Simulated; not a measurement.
# ClFS2W: single points with varied inputs, part 2 of 2

Gaussian basis; the settings change from run to run. The steps go on from the part before.

## Step 7: LC-wPBE/def2-SVP

This run has charge -1, multiplicity 2, coordinates scaled by 1.25.

Input file in.yaml:

```yaml
crystal:
  periodic: [false, false, false]
  atoms:
    - {symbol: F, position_ang: [-0.799101, -0.456397, 2.214294]}
    - {symbol: W, position_ang: [-0.022451, -0.040362, 0.086205]}
    - {symbol: S, position_ang: [2.441739, -0.956552, -0.135695]}
    - {symbol: S, position_ang: [-1.529981, -1.324504, -1.657128]}
    - {symbol: Cl, position_ang: [-0.027706, 2.685813, -0.559425]}
basis:
  gaussian: {orbitals: def2-SVP}
total_charge: -1
magnetization: {spin_polarized: true, initial_magnetization: 1}
hamiltonian: {xc: {name: LC-wPBE}}
```

Launch:

```console
dft run in.yaml --threads 4 --pin off --events-out ev --progress --plain --max-ram 10444MiB
```

The program printed:

```text
Functional definition: LC-wPBE
  name "LC-wPBE"
  cite "Vydrov & Scuseria, J. Chem. Phys. 125, 234109 (2006) doi:10.1063/1.2409292"
  cite "Heyd & Scuseria, J. Chem. Phys. 120, 7274 (2004) doi:10.1063/1.1668634"
  cite "Ernzerhof & Perdew, J. Chem. Phys. 109, 3313 (1998) doi:10.1063/1.476928"
  cite "Perdew, Burke & Ernzerhof, Phys. Rev. Lett. 77, 3865 (1996) doi:10.1103/PhysRevLett.77.3865"
  parent pbe
  parameter omega = 0.4/bohr
  exchange = pbe_x_sr(omega) + exact_x_lr(omega)
  correlation = pbe_c
1060 factors; their error is unknown
322 factors; integrals over basis functions are off by at most 1.5e-5 eV
mean field evaluation 1: about -38693.3837 eV, gradient 4.9e1 eV
mean field evaluation 2: about -38425.5510 eV, gradient 1.9e2 eV
mean field evaluation 4: about -38711.3956 eV, gradient 1.3e1 eV
mean field evaluation 8: about -38712.2169 eV, gradient 9.9e-1 eV
mean field evaluation 16: about -38713.2611 eV, gradient 9.3e-2 eV
mean field evaluation 32: about -38665.1152 eV, gradient 1.9e2 eV
mean field evaluation 64: about -38682.2913 eV, gradient 1.9e2 eV
mean field evaluation 96: about -38712.8514 eV, gradient 1.4e0 eV
mean field evaluation 128: about -38712.5740 eV, gradient 1.6e-2 eV
mean field evaluation 160: about -38713.1763 eV, gradient 5.1e-2 eV
mean field evaluation 192: about -38713.1808 eV, gradient 1.9e-4 eV
mean field evaluation 224: about -38708.2079 eV, gradient 3.2e0 eV
mean field evaluation 256: about -38713.1704 eV, gradient 5.9e-1 eV
mean field evaluation 288: about -38712.6847 eV, gradient 1.1e-3 eV
mean field -38713.18084474 eV, -1422.6831553079 hartree, gradient 7.7e-6 eV, S^2 2.377364; 14 other end points of the search recorded, 0 dependent functions left out
reference -38713.18084475 eV, -1422.6831553082 hartree; 37, 36 occupied and 63, 64 virtual orbitals, 1060 factors
Total energy: -38713.18084475 eV, -1422.6831553082 hartree
```

It took 42 s on 4 threads of Arm Neoverse V1, shared host; peak memory 0.35 GiB.

⟨S²⟩ 2.377. The spin excess of 1.63 shows a contaminated determinant.

## Step 8: SPW92/def2-SVP

Input file in.yaml:

```yaml
crystal:
  periodic: [false, false, false]
  atoms:
    - {symbol: F, position_ang: [-0.639281, -0.365117, 1.771435]}
    - {symbol: W, position_ang: [-0.017961, -0.032290, 0.068964]}
    - {symbol: S, position_ang: [1.953392, -0.765241, -0.108556]}
    - {symbol: S, position_ang: [-1.223985, -1.059603, -1.325703]}
    - {symbol: Cl, position_ang: [-0.022165, 2.148650, -0.447540]}
basis:
  gaussian: {orbitals: def2-SVP}
hamiltonian: {xc: {name: SPW92}}
output: {forces: true}
```

The command is unchanged.

The program printed:

```text
Functional definition: SPW92
  name "SPW92"
  cite "Dirac, Proc. Camb. Phil. Soc. 26, 376 (1930) doi:10.1017/S0305004100016108"
  cite "Slater, Phys. Rev. 81, 385 (1951) doi:10.1103/PhysRev.81.385"
  cite "Perdew & Wang, Phys. Rev. B 45, 13244 (1992) doi:10.1103/PhysRevB.45.13244"
  exchange = slater_x
  correlation = pw_c
1060 factors; their error is unknown
mean field evaluation 1: about -38592.0759 eV, gradient 3.5e1 eV
mean field evaluation 2: about -38562.3546 eV, gradient 1.3e2 eV
mean field evaluation 4: about -38593.6639 eV, gradient 2.0e1 eV
mean field evaluation 8: about -38594.6007 eV, gradient 2.3e-1 eV
mean field evaluation 16: about -38594.5264 eV, gradient 2.7e-4 eV
mean field -38594.52635870 eV, -1418.3226833727 hartree, gradient 1.2e-5 eV, S^2 0.000000; 0 other end points of the search recorded, 0 dependent functions left out
the calculation of the forces begins
reference -38594.52641509 eV, -1418.3226854452 hartree; 36, 36 occupied and 64, 64 virtual orbitals, 1060 factors
Total energy: -38594.52641509 eV, -1418.3226854452 hartree
Atom 0 at    -0.639281    -0.365117     1.771435 Å, force    -0.025827    -0.123857     0.097350 eV/Å
Atom 1 at    -0.017961    -0.032290     0.068964 Å, force    -0.221516     0.566933     0.441170 eV/Å
Atom 2 at     1.953392    -0.765241    -0.108556 Å, force     0.457090    -0.207648    -0.087110 eV/Å
Atom 3 at    -1.223985    -1.059603    -1.325703 Å, force    -0.243127    -0.272538    -0.355328 eV/Å
Atom 4 at    -0.022165     2.148650    -0.447540 Å, force     0.033380     0.037111    -0.096082 eV/Å
Dipole moment:    -0.027479     0.182106     0.027690 e Å
```

Run time: 0.91 s. Hardware: 4 threads of Arm Neoverse V1, shared host.

Largest force 0.752 eV/Å, dipole 0.89 D.

## Step 9: PBE-QIDH/ANO-RCC-VTZP

Options: atoms shaken by 0.15 Å, a point charge of 1.00 e beside it.

Input file in.yaml:

```yaml
crystal:
  periodic: [false, false, false]
  atoms:
    - {symbol: F, position_ang: [-0.681806, -0.243665, 1.583527]}
    - {symbol: W, position_ang: [-0.053326, -0.141107, -0.070805]}
    - {symbol: S, position_ang: [1.881152, -1.072218, 0.059652]}
    - {symbol: S, position_ang: [-1.481856, -1.042848, -1.481655]}
    - {symbol: Cl, position_ang: [0.058476, 2.274568, -0.420188]}
basis:
  gaussian: {orbitals: ANO-RCC-VTZP, point_charges: [{charge: 1.00, position_ang: [5.973, -0.560, 0.586]}]}
hamiltonian: {xc: {name: PBE-QIDH}}
output: {forces: true}
```

Same command.

The program printed:

```text
Functional definition: PBE-QIDH
  name "PBE-QIDH"
  cite "Brémond, Sancho-García, Pérez-Jiménez & Adamo, J. Chem. Phys. 141, 031101 (2014) doi:10.1063/1.4890314"
  cite "Perdew, Burke & Ernzerhof, Phys. Rev. Lett. 77, 3865 (1996) doi:10.1103/PhysRevLett.77.3865"
  parameter a = 3^(-1/3)
  parameter c = 1/3
  exchange = (1 - a)*pbe_x + a*exact_x
  correlation = (1 - c)*pbe_c + c*(mp2_os + mp2_ss)
1802 factors; integrals over basis functions are off by at most 9.0e-4 eV
mean field evaluation 1: about -476261.5709 eV, gradient 6.5e1 eV
mean field evaluation 2: about -476261.6497 eV, gradient 6.5e1 eV
mean field evaluation 4: about -476269.4080 eV, gradient 1.7e1 eV
mean field evaluation 8: about -476269.9141 eV, gradient 1.0e0 eV
mean field evaluation 16: about -476269.9181 eV, gradient 4.6e-3 eV
mean field -476269.91810663 eV, -17502.5966630732 hartree, gradient 7.4e-6 eV, S^2 0.000000; 0 other end points of the search recorded, 0 dependent functions left out
39 core orbitals not correlated: weight in the atoms' cores, before any rotation towards them, 1.000 or more for the frozen orbitals, at most 0.000 for the correlated occupied ones
reference -476269.91812556 eV, -17502.5966637691 hartree; 27, 27 occupied and 170, 170 virtual orbitals, 1802 factors
second order -67.78074570 eV of doubles, -0.00000000 eV of singles
the calculation of the forces begins
Total energy: -476292.51170746 eV, -17503.4269625895 hartree
Relativity: scalar
Atom 0 at    -0.681806    -0.243665     1.583527 Å, force    -0.717083    -0.333670     1.054744 eV/Å
Atom 1 at    -0.053326    -0.141107    -0.070805 Å, force    -0.484793     2.082013    -2.439456 eV/Å
Atom 2 at     1.881152    -1.072218     0.059652 Å, force    -0.877545     0.286899    -0.573808 eV/Å
Atom 3 at    -1.481856    -1.042848    -1.481655 Å, force     2.162531     0.933940     1.809854 eV/Å
Atom 4 at     0.058476     2.274568    -0.420188 Å, force     0.027431    -2.961502     0.164265 eV/Å
Dipole moment:    -0.547085    -0.033661    -0.102104 e Å
```

Run time: 70 s. Hardware: 4 threads of Arm Neoverse V1, shared host; peak memory 1.5 GiB.

Largest force 3.244 eV/Å, dipole 2.68 D.

## Step 10: BLYP/def2-SVPD

Set apart from the defaults: a point charge of 2.00 e beside it, D3(BJ) dispersion, high accuracy.

Input file in.yaml:

```yaml
crystal:
  periodic: [false, false, false]
  atoms:
    - {symbol: F, position_ang: [-0.639281, -0.365117, 1.771435]}
    - {symbol: W, position_ang: [-0.017961, -0.032290, 0.068964]}
    - {symbol: S, position_ang: [1.953392, -0.765241, -0.108556]}
    - {symbol: S, position_ang: [-1.223985, -1.059603, -1.325703]}
    - {symbol: Cl, position_ang: [-0.022165, 2.148650, -0.447540]}
basis:
  gaussian: {orbitals: def2-SVPD, point_charges: [{charge: 2.00, position_ang: [4.869, 0.077, 0.067]}]}
hamiltonian: {xc: {name: BLYP}, dispersion: d3bj}
accuracy: high
output: {forces: true}
```

Same command.

The program printed:

```text
Functional definition: BLYP
  name "BLYP"
  cite "Becke, Phys. Rev. A 38, 3098 (1988) doi:10.1103/PhysRevA.38.3098"
  cite "Lee, Yang & Parr, Phys. Rev. B 37, 785 (1988) doi:10.1103/PhysRevB.37.785"
  parameter beta = 0.0042
  parameter a = 0.04918
  parameter b = 0.132
  parameter c = 0.2533
  parameter d = 0.349
  exchange = b88_x(beta = beta)
  correlation = lyp_c(a = a, b = b, c = c, d = d)
2647 factors; integrals over basis functions are off by at most 3.8e-9 eV
mean field evaluation 1: about -38702.4237 eV, gradient 7.9e1 eV
mean field evaluation 2: about -38377.7207 eV, gradient 3.1e2 eV
mean field evaluation 4: about -38721.8386 eV, gradient 6.3e1 eV
mean field evaluation 8: about -38725.3880 eV, gradient 4.7e1 eV
mean field evaluation 16: about -38733.1065 eV, gradient 1.3e-5 eV
mean field evaluation 32: about -38733.0479 eV, gradient 7.9e-1 eV
mean field -38733.10648717 eV, -1423.4154091609 hartree, gradient 1.3e-8 eV, S^2 0.000000; 3 other end points of the search recorded, 0 dependent functions left out
the calculation of the forces begins
reference -38733.10653448 eV, -1423.4154108996 hartree; 36, 36 occupied and 103, 103 virtual orbitals, 2647 factors
Total energy: -38733.62436556 eV, -1423.4344408409 hartree
Atom 0 at    -0.639281    -0.365117     1.771435 Å, force    -0.130004    -0.065167     0.260079 eV/Å
Atom 1 at    -0.017961    -0.032290     0.068964 Å, force    -1.993266     2.930865     1.583021 eV/Å
Atom 2 at     1.953392    -0.765241    -0.108556 Å, force     7.707973    -0.348357    -0.982010 eV/Å
Atom 3 at    -1.223985    -1.059603    -1.325703 Å, force    -0.362270    -1.169695    -0.877873 eV/Å
Atom 4 at    -0.022165     2.148650    -0.447540 Å, force    -0.064756     0.024042     0.017193 eV/Å
Dipole moment:    -4.050255     0.188242    -0.471112 e Å
```

Run time: 10 s. Hardware: 4 threads of Arm Neoverse V1, shared host; peak memory 0.5 GiB.

Largest force 7.778 eV/Å, dipole 19.61 D.

## Step 11: All runs side by side

```
                level  charge  multiplicity               geometry  functions  energy (eV)     time
      HF/ANO-RCC-VTZP       0             1                relaxed        236  -476143.978  6.7 min
     HSE06/def2-mTZVP       0             1                relaxed        121   -38727.809    2.2 s
   wB97X-V/def2-TZVPP      -1             2   shaken, point charge        213   -38736.094     15 s
     PBEsol/def2-SVPD       0             1                relaxed        139   -38650.787    1.6 s
     B3LYP5/def2-SVPD       1             2                relaxed        139   -38714.028     17 s
     LC-wPBE/def2-SVP      -1             2                 scaled        100   -38713.181     42 s
       SPW92/def2-SVP       0             1                relaxed        100   -38594.526   0.91 s
PBE-QIDH/ANO-RCC-VTZP       0             1   shaken, point charge        236  -476292.512     70 s
       BLYP/def2-SVPD       0             1  relaxed, point charge        139   -38733.624     10 s
```

## Step 12: Outcome

The summary covers parts 1 to 2.

| quantity | value |
| --- | --- |
| runs | 9 |
| quickest | SPW92/def2-SVP, 0.91 s |
| slowest | HF/ANO-RCC-VTZP, 6.7 min |
| spread of total energies, same state and geometry | 437549.5 eV |
| dipole, same state and geometry | 0.79 to 0.89 D |

In words: HF/ANO-RCC-VTZP took 442 times as long as SPW92/def2-SVP. The jobs differ in tasks and options as well as level. The totals spread over 437549 eV; they can't be compared across methods or bases. Some of these runs are scalar-relativistic and others not, which shifts the totals of all-electron atoms past neon by eV; core potentials, where a basis has them, take the core out of the total altogether. At the PBE0-D4/def2-TZVP geometry and in the same state, runs without warnings or point charges leave forces up to 1.54 eV/Å (HF/ANO-RCC-VTZP).
